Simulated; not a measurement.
# Si: stress in a strained cell

Si is deformed so: equal xy, yz and zx engineering shear strains of -2 %. What stress and forces result, by LAPW, PAW and all-electron datasets made for the crystal?

Computed with an electronic-structure code (DFT LDA, scalar-relativistic, unless a step's input says otherwise).

## Step 1: The structure to begin with

Symmetry: Fd-3m, No. 227, cubic system. The conventional cell has a = 5.431 Å, b = 5.431 Å, c = 5.431 Å, α = 90.00°, β = 90.00°, γ = 90.00°. Si (site symmetry -43m) is surrounded by 4 Si at 2.35 Å.

Coordinates:

```xyz
2
Lattice="0.0000 2.7155 2.7155 2.7155 0.0000 2.7155 2.7155 2.7155 0.0000" Properties=species:S:1:pos:R:3 pbc="T T T"
Si    2.7155    2.7155    2.7155
Si    4.0732    4.0732    4.0732
```

Atoms are numbered in the order of the input: Si1, Si2.

## Step 2: After the deformation

Space group Fd-3m before, R-3m after.

## Step 3: Full-potential LAPW

Input file input.yaml:

```yaml
crystal:
  lattice:
    - [-0.0543094, 2.6883153, 2.6883153]
    - [2.6883153, -0.0543094, 2.6883153]
    - [2.6883153, 2.6883153, -0.0543094]
  atoms:
    - { symbol: Si, position: [0.5, 0.5, 0.5] }
    - { symbol: Si, position: [0.75, 0.75, 0.75] }
kpoints:
  mp_grid: { grid: [12, 12, 12] }
  band_path:
    path:
      - [0.0, 0.0, 0.0]
      - [0.5, 0.5, 0.5]
      - [0.2551801333, 0.5, 0.7448198667]
      - [-0.2551801333, 0.2551801333, 0.5]
      - [0.0, 0.0, 0.5]
      - [0.0, 0.0, 0.0]
      - [-0.3775900666, 0.0, 0.3775900666]
      - [0.0, 0.3775900666, 0.6224099334]
      - [0.0, 0.5, 0.5]
    npoints: 5
scf:
  occupations: { method: fermi_dirac, width: 0.08 }
hamiltonian:
  xc: lda
  pseudopotentials: { kind: all_electron, lapw: { basis_error: 0.00025 } }
output:
  forces: true
  stress: true
  eigenvalues: true
```

Command:

```
$ dft run input.yaml --threads 1 --pin off --max-ram 3072MiB --backend cpu --events-out ev --progress --plain --runs-dir out
```

The program printed (excerpt; [...] marks lines left out):

```text
LAPW: plane waves up to 8.640 Å⁻¹, error target 2.5e-4 eV per atom; small_component_spin mean_spin; Si in spheres of 1.152 Å, 12 of its electrons in bands, Dirac shells []
[...]
Pseudopotentials: kind: all_electron
Pseudopotential: Si, LAPW, valence charge 12, Koelling and Harmon's equation, gaussian nucleus
Functional definition: SPW92
[...]
Crystal: 2 atoms, lattice volume = 40.034 Å³
Basis set: ecut = 284.38407960307893 eV, 435 PW (Γ), exchange–correlation at level 2
Bands: 16, of which v1, the nominal top of the filled ones, is band 12 counted from 1 (11 counted from 0)
Symmetry: 12 space group operations
Space group: R-3m (ITA 166), of the structure as read, at distance tolerance 3.4e-5 Å
k-points: 189 of 1728
[...]
SCF iter   1: F=—  HF=-15730.589409 eV  |F-HF|=—  |Δ(HF+E_count)|=         —  Δρ=4.30e-2  dr2=7.83e-1  ethr=3.25e-3  ⟨swp⟩=2.0  Hψ=21502  notcnv=0
[...]
the basis was enlarged: its passes take 179.2 KiB over the memory plan, 1 of 1 planned eigensolver slots
SCF iter   5: F=-15730.349517 eV  HF=-15730.349517 eV  |F-HF|=8.12e-9  |Δ(HF+E_count)|=   1.87e-6  Δρ=1.44e-5  dr2=9.09e-8  ethr=2.12e-8  ⟨swp⟩=2.2  Hψ=7683  notcnv=0
[...]
NSCF: frozen V_eff on 41 k-points
SCF converged after 5 iterations
Free energy (F): -15730.349517 eV
[...]
E sigma→0 (E₀):  -15730.349247 eV
Entropy (-TS):   -0.000540 eV (-0.270 meV/atom)
Fermi energy:    7.504279 eV
[...]
--- Forces (eV/Å), atoms counted from 1 ---
  atom   1  Si    -0.20656976    -0.20656976    -0.20656976
  atom   2  Si     0.20656976     0.20656976     0.20656976
[...]
--- Stress (GPa, compression-positive) ---
       -1.410867       2.096141       2.096141
        2.096141      -1.410867       2.096141
        2.096141       2.096141      -1.410867
  P = ⅓ Tr σ = -1.4109 GPa (-14.109 kbar)
--- Band table (eV; the first three rows and the last of 189) ---
  k-point 0: bands = ["-125.5841", "-125.5758", "-82.4291", "-82.4291", "-82.4262", "-82.4136", "-82.4136", "-82.4052", "-4.6797", "7.2705", "7.2705", "7.3208", "9.6618", "9.6618", "9.9136", "10.6925"]
[...]
```

It took 20 s on 1 thread of Arm Neoverse V2, shared host; peak memory 0.47 GiB.

This run gives: pressure -1.41 GPa; gap 0.42 eV; largest force 0.358 eV/Å.

## Step 4: Frozen-core PAW

Input file input.yaml:

```yaml
crystal:
  lattice:
    - [-0.0543094, 2.6883153, 2.6883153]
    - [2.6883153, -0.0543094, 2.6883153]
    - [2.6883153, 2.6883153, -0.0543094]
  atoms:
    - { symbol: Si, position: [0.5, 0.5, 0.5] }
    - { symbol: Si, position: [0.75, 0.75, 0.75] }
kpoints:
  mp_grid: { grid: [12, 12, 12] }
scf:
  occupations: { method: fermi_dirac, width: 0.08 }
hamiltonian:
  xc: lda
  pseudopotentials: { kind: paw }
output:
  forces: true
  stress: true
  eigenvalues: true
  efg: { contact_densities: true }
```

Command:

```
$ dft run input.yaml --threads 1 --pin off --max-ram 3072MiB --backend cpu --events-out ev --progress --plain --runs-dir out
```

The program printed (excerpt; [...] marks lines left out):

```text
[...]
Pseudopotentials: kind: paw
Pseudopotential: Si, paw, valence charge 4, recommended cutoff 420 eV (normal)
[... 1 set-up line as earlier in the session ...]
[...]
Crystal: 2 atoms, lattice volume = 40.034 Å³
Basis set: ecut = 420 eV, 779 PW (Γ)
Bands: 8, of which v1, the nominal top of the filled ones, is band 4 counted from 1 (3 counted from 0)
[... 2 set-up lines as earlier in the session ...]
k-points: 189 of 1728
[...]
SCF iter   1: F=—  HF=-1217.278917 eV  |F-HF|=—  |Δ(HF+E_count)|=         —  Δρ=4.25e-3  dr2=4.28e-3  ethr=1.77e-3  ⟨swp⟩=5.9  Hψ=13286  notcnv=0
[...]
SCF iter   6: F=-1217.278161 eV  HF=-1217.278161 eV  |F-HF|=1.50e-10  |Δ(HF+E_count)|=   7.79e-9  Δρ=5.65e-7  dr2=2.11e-10  ethr=3.32e-10  ⟨swp⟩=2.1  Hψ=5487  notcnv=0
[...]
SCF converged after 6 iterations
Free energy (F): -1217.278161 eV
[...]
E sigma→0 (E₀):  -1217.277887 eV
Entropy (-TS):   -0.000549 eV (-0.274 meV/atom)
Fermi energy:    6.266847 eV
[...]
--- Forces (eV/Å), atoms counted from 1 ---
  atom   1  Si    -0.20657041    -0.20657041    -0.20657041
  atom   2  Si     0.20657041     0.20657041     0.20657041
[...]
--- Stress (GPa, compression-positive) ---
       -1.355342       2.096474       2.096474
        2.096474      -1.355342       2.096474
        2.096474       2.096474      -1.355342
  P = ⅓ Tr σ = -1.3553 GPa (-13.553 kbar)
--- PAW observables at the nuclei: V_zz in 10²¹ V/m², potentials from the cell's mean, atoms counted from 1 ---
  atom   1  Si V_zz =    -0.804918   η = 0.0000   by run symmetry: allowed
            electrostatic potential = -1358.742527 V   contact ρ = 12692.142299 e/Å³
  atom   2  Si V_zz =    -0.804918   η = 0.0000   by run symmetry: allowed
            electrostatic potential = -1358.742527 V   contact ρ = 12692.142299 e/Å³
--- Band table (eV; the first three rows and the last of 189) ---
  k-point 0: bands = ["-5.9165", "6.0343", "6.0343", "6.0854", "8.4241", "8.4241", "8.6754", "9.4563"]
[...]
```

Run time: 3.2 s. Hardware: 1 thread of Arm Neoverse V2, shared host; peak memory 0.34 GiB.

Result: pressure -1.36 GPa; gap on the k mesh 0.42 eV; largest force 0.358 eV/Å; Vzz Si1 -0.80 (η = 0.00) (10²¹ V/m²).

## Step 5: All-electron PAW on datasets made for the crystal

Edit input.yaml of step 4 so:

```diff
@@ -14,3 +14,3 @@
   xc: lda
-  pseudopotentials: { kind: paw }
+  pseudopotentials: { kind: all_electron, datasets: crystal }
 output:
```

Command:

```
$ dft run input.yaml --threads 1 --pin off --max-ram 3072MiB --backend cpu --events-out ev --progress --plain --runs-dir out
```

The program printed (excerpt; [...] marks lines left out):

```text
[...]
band count auto-derived: 9 (N_el = 8.0; filled up to band 4; 8 by the electrons, moments and atoms)
[...]
[... 1 set-up line as earlier in the session ...]
Pseudopotential: Si, paw, valence charge 4, recommended cutoff 200 eV (normal), Koelling and Harmon's equation, gaussian nucleus
[... 1 set-up line as earlier in the session ...]
[...]
Crystal: 2 atoms, lattice volume = 40.034 Å³
Basis set: ecut = 200 eV, 259 PW (Γ)
Bands: 9, of which v1, the nominal top of the filled ones, is band 4 counted from 1 (3 counted from 0)
[... 2 set-up lines as earlier in the session ...]
k-points: 189 of 1728
[...]
SCF iter   1: F=—  HF=-15730.590041 eV  |F-HF|=—  |Δ(HF+E_count)|=         —  Δρ=4.59e-2  dr2=8.31e-1  ethr=9.15e-3  ⟨swp⟩=3.2  Hψ=11554  notcnv=0
[...]
--- Forces (eV/Å), atoms counted from 1 ---
  atom   1  Si    -0.20658988    -0.20658988    -0.20658988
  atom   2  Si     0.20658988     0.20658988     0.20658988
[...]
--- Stress (GPa, compression-positive) ---
       -1.411154       2.096704       2.096704
        2.096704      -1.411154       2.096704
        2.096704       2.096704      -1.411154
  P = ⅓ Tr σ = -1.4112 GPa (-14.112 kbar)
--- PAW observables at the nuclei: V_zz in 10²¹ V/m², potentials from the cell's mean, atoms counted from 1 ---
  atom   1  Si V_zz =    -0.792628   η = 0.0000   by run symmetry: allowed
            electrostatic potential = -1355.448179 V   contact ρ = 12700.941247 e/Å³
  atom   2  Si V_zz =    -0.792628   η = 0.0000   by run symmetry: allowed
            electrostatic potential = -1355.448179 V   contact ρ = 12700.941247 e/Å³
--- Band table (eV; the first three rows and the last of 189) ---
  k-point 0: bands = ["-4.6795", "7.2706", "7.2706", "7.3211", "9.6620", "9.6620", "9.9137"]
[...]
```

Wall time 5.7 s (1 thread of Arm Neoverse V2, shared host); peak memory 0.33 GiB.

Result: pressure -1.41 GPa; gap on the k mesh 0.42 eV; largest force 0.358 eV/Å; Vzz Si1 -0.79 (η = 0.00) (10²¹ V/m²).

## Step 6: Side by side

Stress (GPa, compression positive):

```tsv
method	xx	yy	zz	yz	xz	xy
LAPW	-1.41	-1.41	-1.41	2.10	2.10	2.10
PAW	-1.36	-1.36	-1.36	2.10	2.10	2.10
crystal datasets	-1.41	-1.41	-1.41	2.10	2.10	2.10
```

Forces (eV/Å):

```tsv
atom	LAPW x	LAPW y	LAPW z	PAW x	PAW y	PAW z	crystal datasets x	crystal datasets y	crystal datasets z
Si1	-0.207	-0.207	-0.207	-0.207	-0.207	-0.207	-0.207	-0.207	-0.207
Si2	0.207	0.207	0.207	0.207	0.207	0.207	0.207	0.207	0.207
```

| method | pressure (GPa) | gap on the k mesh (eV) | largest force (eV/Å) | Vzz Si1 (10²¹ V/m²) | SCF cycles, all passes |
| --- | --- | --- | --- | --- | --- |
| LAPW | -1.41 | 0.42 | 0.358 | – | 5 |
| PAW | -1.36 | 0.42 | 0.358 | -0.80 | 6 |
| crystal datasets | -1.41 | 0.42 | 0.358 | -0.79 | 7 |

## Step 7: Outcome

| quantity | value |
| --- | --- |
| pressure | LAPW -1.41, PAW -1.36, crystal datasets -1.41 GPa |
| largest shear or deviatoric stress (LAPW) | 2.10 GPa |

In words: The largest part of the stress beyond the pressure is 2.10 GPa in size; the atoms are carried along and not relaxed. No run of the undeformed cell stands beside it, so the pressure holds what the given cell had before the change. PAW: stress within 0.06 GPa of LAPW, forces within 1 meV/Å. Crystal datasets: stress within 0.01 GPa of LAPW, forces within 1 meV/Å.
